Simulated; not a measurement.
# CH7AsN2: a spread of methods and bases, part 2 of 2

Gaussian basis; the settings change from run to run.

### Step 7. r2SCAN0/def2-mTZVP

Options: charge +1, multiplicity 2, atoms shaken by 0.08 Å.

in.yaml reads:

```yaml
crystal:
  periodic: [false, false, false]
  atoms:
    - {symbol: C, position_ang: [-0.412386, 1.759909, 0.711101]}
    - {symbol: N, position_ang: [-0.194906, 0.308624, 0.636936]}
    - {symbol: As, position_ang: [0.922627, -0.495356, -0.440721]}
    - {symbol: N, position_ang: [0.397459, -2.122319, -0.249649]}
    - {symbol: H, position_ang: [-0.700341, 2.028736, 1.474557]}
    - {symbol: H, position_ang: [-0.652536, 2.250364, -0.209336]}
    - {symbol: H, position_ang: [0.758367, 2.107865, 0.779410]}
    - {symbol: H, position_ang: [-1.168263, 0.040760, 0.492953]}
    - {symbol: H, position_ang: [0.091563, -0.394338, -1.987586]}
    - {symbol: H, position_ang: [0.271313, -2.604428, -1.273350]}
    - {symbol: H, position_ang: [1.008442, -2.823578, 0.303523]}
basis:
  gaussian: {orbitals: def2-mTZVP}
total_charge: 1
magnetization: {spin_polarized: true, initial_magnetization: 1}
hamiltonian: {xc: {name: r2SCAN0}}
```

The run is started by

```bash
$ dft run in.yaml --threads 4 --pin off --events-out ev --progress --plain --max-ram 10444MiB
```

The log of the run, shortened:

```text
Functional definition: r2SCAN0
  name "r2SCAN0"
  cite "Bursch, Neugebauer, Ehlert & Grimme, J. Chem. Phys. 156, 134105 (2022) doi:10.1063/5.0086040"
  cite "Furness, Kaplan, Ning, Perdew & Sun, J. Phys. Chem. Lett. 11, 8208 (2020) doi:10.1021/acs.jpclett.0c02405"
  cite "Furness, Kaplan, Ning, Perdew & Sun, J. Phys. Chem. Lett. 11, 9248 (2020) doi:10.1021/acs.jpclett.0c03077"
  parent r2scan
[...]
1114 factors; integrals over basis functions are off by at most 1.1e-3 eV
[...]
mean field -64957.98532869 eV, -2387.1619307257 hartree, gradient 2.1e-5 eV, S^2 0.766829; 2 other end points of the search recorded, 0 dependent functions left out
reference -64957.98533898 eV, -2387.1619311036 hartree; 30, 29 occupied and 84, 85 virtual orbitals, 1114 factors
Total energy: -64957.98533898 eV, -2387.1619311036 hartree
```

Wall time 8 s (4 threads of Arm Neoverse V1, shared host); peak memory 0.41 GiB.

⟨S²⟩ 0.767.

### Step 8. r2SCANh/def2-TZVPP

This run has multiplicity 3, D4 dispersion, high accuracy, the search for lower states set to off.

in.yaml reads:

```yaml
crystal:
  periodic: [false, false, false]
  atoms:
    - {symbol: C, position_ang: [-0.306928, 1.748601, 0.664142]}
    - {symbol: N, position_ang: [-0.307737, 0.306913, 0.542368]}
    - {symbol: As, position_ang: [0.927994, -0.451055, -0.590480]}
    - {symbol: N, position_ang: [0.394336, -2.204544, -0.294797]}
    - {symbol: H, position_ang: [-0.869287, 2.049978, 1.552559]}
    - {symbol: H, position_ang: [-0.729216, 2.284481, -0.198840]}
    - {symbol: H, position_ang: [0.720105, 2.100839, 0.797201]}
    - {symbol: H, position_ang: [-1.232864, -0.083597, 0.421544]}
    - {symbol: H, position_ang: [0.178434, -0.389603, -1.942315]}
    - {symbol: H, position_ang: [0.200736, -2.696900, -1.155784]}
    - {symbol: H, position_ang: [1.089927, -2.722115, 0.225103]}
basis:
  gaussian: {orbitals: def2-TZVPP}
magnetization: {spin_polarized: true, initial_magnetization: 2}
hamiltonian: {xc: {name: r2SCANh}, dispersion: d4}
accuracy: high
scf: {lower_state_search: off}
output: {forces: true}
```

Launched as before.

The log of the run, shortened:

```text
Functional definition: r2SCANh
  name "r2SCANh"
  cite "Bursch, Neugebauer, Ehlert & Grimme, J. Chem. Phys. 156, 134105 (2022) doi:10.1063/5.0086040"
  cite "Furness, Kaplan, Ning, Perdew & Sun, J. Phys. Chem. Lett. 11, 8208 (2020) doi:10.1021/acs.jpclett.0c02405"
  cite "Furness, Kaplan, Ning, Perdew & Sun, J. Phys. Chem. Lett. 11, 9248 (2020) doi:10.1021/acs.jpclett.0c03077"
  parent r2scan
[...]
4247 factors; integrals over basis functions are off by at most 2.7e-8 eV
[...]
mean field -64966.46225472 eV, -2387.4734520114 hartree, gradient 3.8e-8 eV, S^2 2.009235; 0 other end points of the search recorded, 0 dependent functions left out
[...]
reference -64966.46225739 eV, -2387.4734521094 hartree; 31, 29 occupied and 208, 210 virtual orbitals, 4247 factors
Total energy: -64966.51558145 eV, -2387.4754117326 hartree
[...]
Atom 2 at     0.927994    -0.451055    -0.590480 Å, force     0.153617     1.957562    -0.566859 eV/Å
Atom 3 at     0.394336    -2.204544    -0.294797 Å, force    -0.656088    -0.969756     0.415565 eV/Å
Atom 4 at    -0.869287     2.049978     1.552559 Å, force     0.012564    -0.073626    -0.029148 eV/Å
Atom 5 at    -0.729216     2.284481    -0.198840 Å, force     0.069405    -0.179785    -0.049184 eV/Å
Atom 6 at     0.720105     2.100839     0.797201 Å, force    -0.209386    -0.039652    -0.051724 eV/Å
Atom 7 at    -1.232864    -0.083597     0.421544 Å, force     0.281553    -0.327247     0.318173 eV/Å
Atom 8 at     0.178434    -0.389603    -1.942315 Å, force     0.346206    -0.204572    -0.326923 eV/Å
Atom 9 at     0.200736    -2.696900    -1.155784 Å, force    -0.015510    -0.340003    -0.567462 eV/Å
Atom 10 at     1.089927    -2.722115     0.225103 Å, force    -0.102832    -0.204821     0.453857 eV/Å
Dipole moment:    -0.157430     0.041250    -0.008943 e Å
Checks for a lower state left out: stability, starts, cluster_reference, orbital_swaps, neighbouring_geometries, increment
```

It took 46 s on 4 threads of Arm Neoverse V1, shared host; peak memory 1.6 GiB.

Largest force 2.044 eV/Å, dipole 0.78 D, ⟨S²⟩ 2.009.

### Step 9. RPBE/cc-pVTZ

Options: charge +1, multiplicity 2, D3(BJ) with three-body dispersion.

Edit in.yaml of step 8 so:

```diff
@@ -15,7 +15,5 @@
 basis:
-  gaussian: {orbitals: def2-TZVPP}
-magnetization: {spin_polarized: true, initial_magnetization: 2}
-hamiltonian: {xc: {name: r2SCANh}, dispersion: d4}
-accuracy: high
-scf: {lower_state_search: off}
-output: {forces: true}
+  gaussian: {orbitals: cc-pVTZ}
+total_charge: 1
+magnetization: {spin_polarized: true, initial_magnetization: 1}
+hamiltonian: {xc: {name: RPBE}, dispersion: d3bjatm}
```

Launched as before.

The log of the run:

```text
Functional definition: RPBE
  name "RPBE"
  cite "Hammer, Hansen & Nørskov, Phys. Rev. B 59, 7413 (1999) doi:10.1103/PhysRevB.59.7413"
  cite "Perdew, Burke & Ernzerhof, Phys. Rev. Lett. 77, 3865 (1996) doi:10.1103/PhysRevLett.77.3865"
  parameter kappa = 0.804
  parameter beta = 0.06672455060314922
  exchange = rpbe_x(kappa = kappa, mu = beta*pi^2/3)
  correlation = pbe_c(beta = beta)
1305 factors; their error is unknown
mean field evaluation 1: about -64931.3175 eV, gradient 8.8e1 eV
mean field evaluation 2: about -64757.4118 eV, gradient 1.8e2 eV
mean field evaluation 4: about -64955.2387 eV, gradient 4.1e1 eV
mean field evaluation 8: about -64963.5935 eV, gradient 4.8e0 eV
mean field evaluation 16: about -64963.7186 eV, gradient 2.3e-1 eV
mean field evaluation 32: about -64962.8630 eV, gradient 8.6e0 eV
mean field -64963.71869982 eV, -2387.3726282283 hartree, gradient 4.1e-5 eV, S^2 0.753509; 4 other end points of the search recorded, 0 dependent functions left out
reference -64963.71873969 eV, -2387.3726296935 hartree; 30, 29 occupied and 201, 202 virtual orbitals, 1305 factors
Total energy: -64964.92687454 eV, -2387.4170278303 hartree
```

Run time: 9.5 s. Hardware: 4 threads of Arm Neoverse V1, shared host; peak memory 0.64 GiB.

⟨S²⟩ 0.754.

### Step 10. B3LYP/def2-mTZVPP

Options: D3(BJ) with three-body dispersion.

Edit in.yaml of step 9 so:

```diff
@@ -15,5 +15,4 @@
 basis:
-  gaussian: {orbitals: cc-pVTZ}
-total_charge: 1
-magnetization: {spin_polarized: true, initial_magnetization: 1}
-hamiltonian: {xc: {name: RPBE}, dispersion: d3bjatm}
+  gaussian: {orbitals: def2-mTZVPP}
+hamiltonian: {xc: {name: B3LYP}, dispersion: d3bjatm}
+output: {forces: true}
```

Same command.

The log of the run, shortened:

```text
Functional definition: B3LYP
  name "B3LYP"
  cite "Stephens, Devlin, Chabalowski & Frisch, J. Phys. Chem. 98, 11623 (1994) doi:10.1021/j100096a001"
  cite "Becke, Phys. Rev. A 38, 3098 (1988) doi:10.1103/PhysRevA.38.3098"
  cite "Lee, Yang & Parr, Phys. Rev. B 37, 785 (1988) doi:10.1103/PhysRevB.37.785"
  cite "Vosko, Wilk & Nusair, Can. J. Phys. 58, 1200 (1980) doi:10.1139/p80-159"
[...]
1318 factors; integrals over basis functions are off by at most 1.3e-3 eV
[...]
mean field -64974.93932917 eV, -2387.7849787514 hartree, gradient 3.9e-5 eV, S^2 0.000000; 0 other end points of the search recorded, 0 dependent functions left out
[...]
reference -64974.93956492 eV, -2387.7849874149 hartree; 30, 30 occupied and 108, 108 virtual orbitals, 1318 factors
Total energy: -64975.32125665 eV, -2387.7990143273 hartree
Atom 0 at    -0.306928     1.748601     0.664142 Å, force    -0.007874     0.356031     0.047987 eV/Å
Atom 1 at    -0.307737     0.306913     0.542368 Å, force    -0.250986    -0.116047     0.262161 eV/Å
Atom 2 at     0.927994    -0.451055    -0.590480 Å, force     0.486848     0.282777    -0.409581 eV/Å
Atom 3 at     0.394336    -2.204544    -0.294797 Å, force    -0.198613    -0.360151     0.119192 eV/Å
Atom 4 at    -0.869287     2.049978     1.552559 Å, force    -0.003528     0.005192     0.002302 eV/Å
Atom 5 at    -0.729216     2.284481    -0.198840 Å, force    -0.000442    -0.009902    -0.002641 eV/Å
Atom 6 at     0.720105     2.100839     0.797201 Å, force    -0.006747     0.001830     0.002711 eV/Å
Atom 7 at    -1.232864    -0.083597     0.421544 Å, force    -0.080431    -0.006480     0.000822 eV/Å
Atom 8 at     0.178434    -0.389603    -1.942315 Å, force     0.007665    -0.002435     0.019448 eV/Å
Atom 9 at     0.200736    -2.696900    -1.155784 Å, force     0.004389    -0.075992    -0.052463 eV/Å
Atom 10 at     1.089927    -2.722115     0.225103 Å, force     0.049720    -0.074825     0.010061 eV/Å
Dipole moment:    -0.032363    -0.058018    -0.192025 e Å
```

Run time: 2.4 s. Hardware: 4 threads of Arm Neoverse V1, shared host; peak memory 0.34 GiB.

Largest force 0.696 eV/Å, dipole 0.98 D.

### Step 11. The runs in one table

```csv
level,charge,multiplicity,geometry,functions,energy (eV),time
RPA/def2-TZVPD,0,1,relaxed,228,-64929.000,8 s
B97M-V/aug-pcseg-2,0,1,relaxed,358,-64962.877,18 s
r2SCAN50/def2-TZVPP,-1,2,relaxed,239,-64967.955,12 s
BHLYP/aug-cc-pVDZ,-1,2,relaxed,168,-64968.548,24 s
BLYP/aug-cc-pVDZ,0,1,shaken,168,-64968.648,3.4 s
r2SCAN0/def2-mTZVP,1,2,shaken,114,-64957.985,8 s
r2SCANh/def2-TZVPP,0,3,relaxed,239,-64966.516,46 s
RPBE/cc-pVTZ,1,2,relaxed,231,-64964.927,9.5 s
B3LYP/def2-mTZVPP,0,1,relaxed,138,-64975.321,2.4 s
```

### Step 12. Outcome

The summary covers parts 1 to 2.

```
                                         quantity                     value
                                             runs                         9
                                         quickest  B3LYP/def2-mTZVPP, 2.4 s
                                          slowest  r2SCANh/def2-TZVPP, 46 s
spread of total energies, same state and geometry                   46.3 eV
```

**Reading.** Run time spans a factor of 19, from B3LYP/def2-mTZVPP to r2SCANh/def2-TZVPP. The jobs differ in tasks and options as well as level. The totals spread over 46 eV; they can't be compared across methods or bases. At the PBE0-D4/def2-TZVP geometry and in the same state, runs without warnings or point charges leave forces up to 0.70 eV/Å (B3LYP/def2-mTZVPP), against 6.2 eV/Å where the atoms were moved.
